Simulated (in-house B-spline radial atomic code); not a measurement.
# Hs⁹⁷⁺: excited configurations

How much energy does it take to promote electrons of Hs⁹⁷⁺ to other shells? Each configuration is solved by itself and compared with the reference.

Method: Dirac-Hartree-Fock, average of configuration, Fermi nucleus, basis-set limit. Code: in-house B-spline radial atomic code version 1.

## (1) The atom as given

| Quantity | Value |
| --- | --- |
| element | hassium (Z = 108) |
| charge | +97 |
| electrons | 11 |
| configuration | [Ne] 3s1 |
| Hamiltonian | Dirac-Coulomb |
| nucleus | Fermi, rms radius 5.967 fm |

The outer shells:

[Ne] 3s1
```
[Ne] core
3s [↑ ]
```

The boxes draw the filling by Hund's rule, which heavy ions in jj coupling don't follow; these runs average over all states of the configuration.

The run's settings:

```ini
Z = 108
electrons = 11.0
configuration = [Ne] 3s1
hamiltonian = dirac
method = hf
spin_polarised = False
nucleus = fermi
rms_radius = 5.966643181944908
mass_number = 269
atomic_mass = 269.133649
speed_of_light = 137.035999084
```

The reference is known from an earlier run: -27515.815806 hartree in all. Up to eight levels, counted from the top:

```tsv
orbital	occupation	energy (eV)	<r> (bohr)
1s1/2	2	-185826.9	0.01051
2s1/2	2	-45707.6	0.04268
2p1/2	2	-44823.5	0.03349
2p3/2	4	-35736.4	0.04568
3s1/2	1	-18485.0	0.1066
```

## (2) Run with [He] 2s2 2p5 3s1 7f1

Changes to the settings of step 1:

```diff
@@ -2,3 +2,3 @@
 electrons = 11.0
-configuration = [Ne] 3s1
+configuration = [He] 2s2 2p5 3s1 7f1
 hamiltonian = dirac
```

From the run's result record (rounded, not every field):

```text
{
  "status": "converged",
  "scf [iteration, energy, orbital gradient]": [
    [1, -26156.3706244, 15.5],
    [2, -26190.8405924, 0.425],
    [3, -26190.8554971, 0.208],
    [4, -26190.8590473, 0.102],
    [5, -26190.8601566, 0.00222],
    [6, -26190.8601573, 3.11e-06],
    [7, -26190.8601573, 1.23e-08]
  ],
  "energy [hartree]": {"total": -26190.8601573, "kinetic": 39699.9097294, "nuclear": -66968.7236353, "coulomb": 1284.74179133, "exact_exchange": -206.788042652},
  "breit [hartree]": {"gaunt": 48.99142, "retardation": -3.743668, "frequency_dependence": -1.375993},
  "qed [hartree]": {"self_energy": 67.18022, "uehling": -22.73557, "wichmann_kroll": 1.399934},
  "recoil [hartree]": 0.03769354,
  "total_with_corrections [hartree]": -26101.1061138,
  "orbitals [hartree, bohr; first row names the columns]": [
    ["name", "occ", "eps", "<r>"],
    ["1s1/2", 2.0, -6856.883, 0.0105],
    ["2s1/2", 2.0, -1697.0195, 0.042542],
    ["2p1/2", 1.6667, -1667.8071, 0.033349],
    ["2p3/2", 3.3333, -1331.316, 0.045451],
    ["3s1/2", 1.0, -688.24344, 0.10592],
    ["7f5/2", 0.42857, -99.826173, 0.67325],
    ["7f7/2", 0.57143, -99.184416, 0.67821]
  ],
  "sum_r [bohr^k]": {"-1": 620.6647, "1": 1.095172, "2": 0.5457874},
  "energy_minus_base [hartree]": 1324.95565,
  "energy_minus_base_with_corrections [hartree]": 1320.30418
}
```

Run time: 0.4 s. Hardware: 1 thread, shared host.

energy_minus_base is the energy less that of the reference run.

## (3) Configuration [He] 2s2 2p5 3s1 5p1

Changes to the settings of step 2:

```diff
@@ -2,3 +2,3 @@
 electrons = 11.0
-configuration = [He] 2s2 2p5 3s1 7f1
+configuration = [He] 2s2 2p5 3s1 5p1
 hamiltonian = dirac
```

Result record:

```text
{
  "status": "converged",
  "scf [iteration, energy, orbital gradient]": [
    [1, -26266.7908291, 15.8],
    [2, -26301.1154233, 0.425],
    [3, -26301.1307226, 0.208],
    [4, -26301.1343639, 0.101],
    [5, -26301.1355003, 0.00227],
    [6, -26301.1355009, 3.08e-06],
    [7, -26301.1355009, 1.34e-08]
  ],
  "energy [hartree]": {"total": -26301.1355009, "kinetic": 39844.2097421, "nuclear": -67243.2877833, "coulomb": 1305.07574653, "exact_exchange": -207.133206265},
  "breit [hartree]": {"gaunt": 49.22948, "retardation": -3.784864, "frequency_dependence": -1.390694},
  "qed [hartree]": {"self_energy": 67.23015, "uehling": -22.74395, "wichmann_kroll": 1.400613},
  "recoil [hartree]": 0.03770538,
  "total_with_corrections [hartree]": -26211.1570556,
  "orbitals [hartree, bohr; first row names the columns]": [
    ["name", "occ", "eps", "<r>"],
    ["1s1/2", 2.0, -6854.5068, 0.010501],
    ["2s1/2", 2.0, -1695.0679, 0.042547],
    ["2p1/2", 1.6667, -1665.7775, 0.033353],
    ["2p3/2", 3.3333, -1329.4069, 0.045458],
    ["3s1/2", 1.0, -686.65625, 0.10595],
    ["5p1/2", 0.33333, -222.37565, 0.31856],
    ["5p3/2", 0.66667, -203.41482, 0.34955]
  ],
  "sum_r [bohr^k]": {"-1": 623.2071, "1": 0.7583764, "2": 0.1589823},
  "energy_minus_base [hartree]": 1214.68031,
  "energy_minus_base_with_corrections [hartree]": 1210.25323
}
```

Run time: 0.27 s. Hardware: 1 thread, shared host.

## (4) Configuration [Ne] 5d1

Changes to the settings of step 3:

```diff
@@ -2,3 +2,3 @@
 electrons = 11.0
-configuration = [He] 2s2 2p5 3s1 5p1
+configuration = [Ne] 5d1
 hamiltonian = dirac
```

Result record:

```text
{
  "status": "converged",
  "scf [iteration, energy, orbital gradient]": [
    [1, -26999.7131591, 17.9],
    [2, -27035.0136136, 0.342],
    [3, -27035.0290317, 0.167],
    [4, -27035.0327056, 0.0818],
    [5, -27035.0338542, 0.00232],
    [6, -27035.0338549, 7.61e-06],
    [7, -27035.0338549, 1.09e-08]
  ],
  "energy [hartree]": {"total": -27035.0338549, "kinetic": 40630.1447954, "nuclear": -68864.7985787, "coulomb": 1434.20553818, "exact_exchange": -234.585609712},
  "breit [hartree]": {"gaunt": 52.87102, "retardation": -4.168962, "frequency_dependence": -1.672234},
  "qed [hartree]": {"self_energy": 66.55992, "uehling": -22.38582, "wichmann_kroll": 1.383444},
  "recoil [hartree]": 0.03649056,
  "total_with_corrections [hartree]": -26942.4099937,
  "orbitals [hartree, bohr; first row names the columns]": [
    ["name", "occ", "eps", "<r>"],
    ["1s1/2", 2.0, -6837.9121, 0.010505],
    ["2s1/2", 2.0, -1686.1525, 0.042659],
    ["2p1/2", 2.0, -1654.5195, 0.033462],
    ["2p3/2", 4.0, -1319.9309, 0.045636],
    ["5d3/2", 0.4, -200.89434, 0.33339],
    ["5d5/2", 0.6, -196.94121, 0.34105]
  ],
  "sum_r [bohr^k]": {"-1": 638.2095, "1": 0.6937844, "2": 0.1479923},
  "energy_minus_base [hartree]": 480.781951,
  "energy_minus_base_with_corrections [hartree]": 479.000295
}
```

Wall time 0.31 s (1 thread, shared host).

## (5) Configuration [Ne] 7s1

Changes to the settings of step 4:

```diff
@@ -2,3 +2,3 @@
 electrons = 11.0
-configuration = [Ne] 5d1
+configuration = [Ne] 7s1
 hamiltonian = dirac
```

Result record:

```text
{
  "status": "converged",
  "scf [iteration, energy, orbital gradient]": [
    [1, -26910.8102132, 17.9],
    [2, -26946.1419546, 0.342],
    [3, -26946.1576274, 0.167],
    [4, -26946.1613608, 0.0816],
    [5, -26946.1625274, 0.00234],
    [6, -26946.1625281, 7.59e-06],
    [7, -26946.1625281, 1.27e-08]
  ],
  "energy [hartree]": {"total": -26946.1625281, "kinetic": 40558.0316141, "nuclear": -68684.4336906, "coulomb": 1414.64126097, "exact_exchange": -234.401712605},
  "breit [hartree]": {"gaunt": 52.83432, "retardation": -4.1526, "frequency_dependence": -1.670144},
  "qed [hartree]": {"self_energy": 66.64103, "uehling": -22.41764, "wichmann_kroll": 1.385225},
  "recoil [hartree]": 0.03642281,
  "total_with_corrections [hartree]": -26853.5059231,
  "orbitals [hartree, bohr; first row names the columns]": [
    ["name", "occ", "eps", "<r>"],
    ["1s1/2", 2.0, -6839.8503, 0.010505],
    ["2s1/2", 2.0, -1688.1057, 0.042656],
    ["2p1/2", 2.0, -1656.4714, 0.03346],
    ["2p3/2", 4.0, -1321.8543, 0.045632],
    ["7s1/2", 1.0, -109.65099, 0.66845]
  ],
  "sum_r [bohr^k]": {"-1": 636.5404, "1": 1.024219, "2": 0.5176723},
  "energy_minus_base [hartree]": 569.653278,
  "energy_minus_base_with_corrections [hartree]": 567.904366
}
```

It took 0.22 s on 1 thread, shared host.

## (6) Configuration [Ne] 5g1

Changes to the settings of step 5:

```diff
@@ -2,3 +2,3 @@
 electrons = 11.0
-configuration = [Ne] 7s1
+configuration = [Ne] 5g1
 hamiltonian = dirac
```

Result record:

```text
{
  "status": "converged",
  "scf [iteration, energy, orbital gradient]": [
    [1, -26994.6300577, 17.9],
    [2, -27030.0156274, 0.342],
    [3, -27030.0308723, 0.167],
    [4, -27030.0345064, 0.0817],
    [5, -27030.0356432, 0.00229],
    [6, -27030.0356438, 7.57e-06],
    [7, -27030.0356438, 1.11e-08]
  ],
  "energy [hartree]": {"total": -27030.0356438, "kinetic": 40617.4758699, "nuclear": -68846.5337689, "coulomb": 1433.24748328, "exact_exchange": -234.22522808},
  "breit [hartree]": {"gaunt": 52.76515, "retardation": -4.142584, "frequency_dependence": -1.671547},
  "qed [hartree]": {"self_energy": 66.55408, "uehling": -22.38663, "wichmann_kroll": 1.383491},
  "recoil [hartree]": 0.03659741,
  "total_with_corrections [hartree]": -26937.4970811,
  "orbitals [hartree, bohr; first row names the columns]": [
    ["name", "occ", "eps", "<r>"],
    ["1s1/2", 2.0, -6838.0869, 0.010505],
    ["2s1/2", 2.0, -1686.1839, 0.042655],
    ["2p1/2", 2.0, -1654.5983, 0.033458],
    ["2p3/2", 4.0, -1319.9378, 0.045629],
    ["5g7/2", 0.44444, -194.08288, 0.27553],
    ["5g9/2", 0.55556, -193.07705, 0.27797]
  ],
  "sum_r [bohr^k]": {"-1": 638.0404, "1": 0.6326407, "2": 0.101571},
  "energy_minus_base [hartree]": 485.780162,
  "energy_minus_base_with_corrections [hartree]": 483.913208
}
```

Wall time 0.34 s (1 thread, shared host).

## (7) The excitation energies

| net move | configuration | energy above the reference (eV) | with Breit, QED, recoil (eV) | largest <r> (bohr) |
| --- | --- | --- | --- | --- |
| 3s → 5d | [Ne] 5d1 | 13082.7 | 13034.3 | 0.341 |
| 3s → 5g | [Ne] 5g1 | 13218.8 | 13167.9 | 0.278 |
| 3s → 7s | [Ne] 7s1 | 15501.1 | 15453.5 | 0.668 |
| 2p → 5p | [He] 2s2 2p5 3s1 5p1 | 33053.1 | 32932.7 | 0.350 |
| 2p → 7f | [He] 2s2 2p5 3s1 7f1 | 36053.9 | 35927.3 | 0.678 |

Quantum defects of the promoted electron, δ = n − ζ/√(−2ε) with ζ = 98 and ε its orbital energy in hartree:

| promotion | δ |
| --- | --- |
| 3s → 5d | 0.082 |
| 3s → 5g | 0.019 |
| 3s → 7s | 0.382 |
| 2p → 5p | 0.215 |
| 2p → 7f | 0.052 |

The lowest of them is 3s → 5d at 13082.7 eV and the highest 2p → 7f at 36053.9 eV. Koopmans' estimate of the ionisation threshold is 18485.0 eV; 2 configurations exceed it by over 2 % and could autoionise. Of those tabulated, the defect is largest for 7s (0.38) and least for 5g (0.02); at this charge much of the defect is relativistic. Two partly filled shells share a symmetry and can mix in the average, which may lower the energy, for: 2p → 5p. These are averages over configurations, without correlation, not spectroscopic levels.
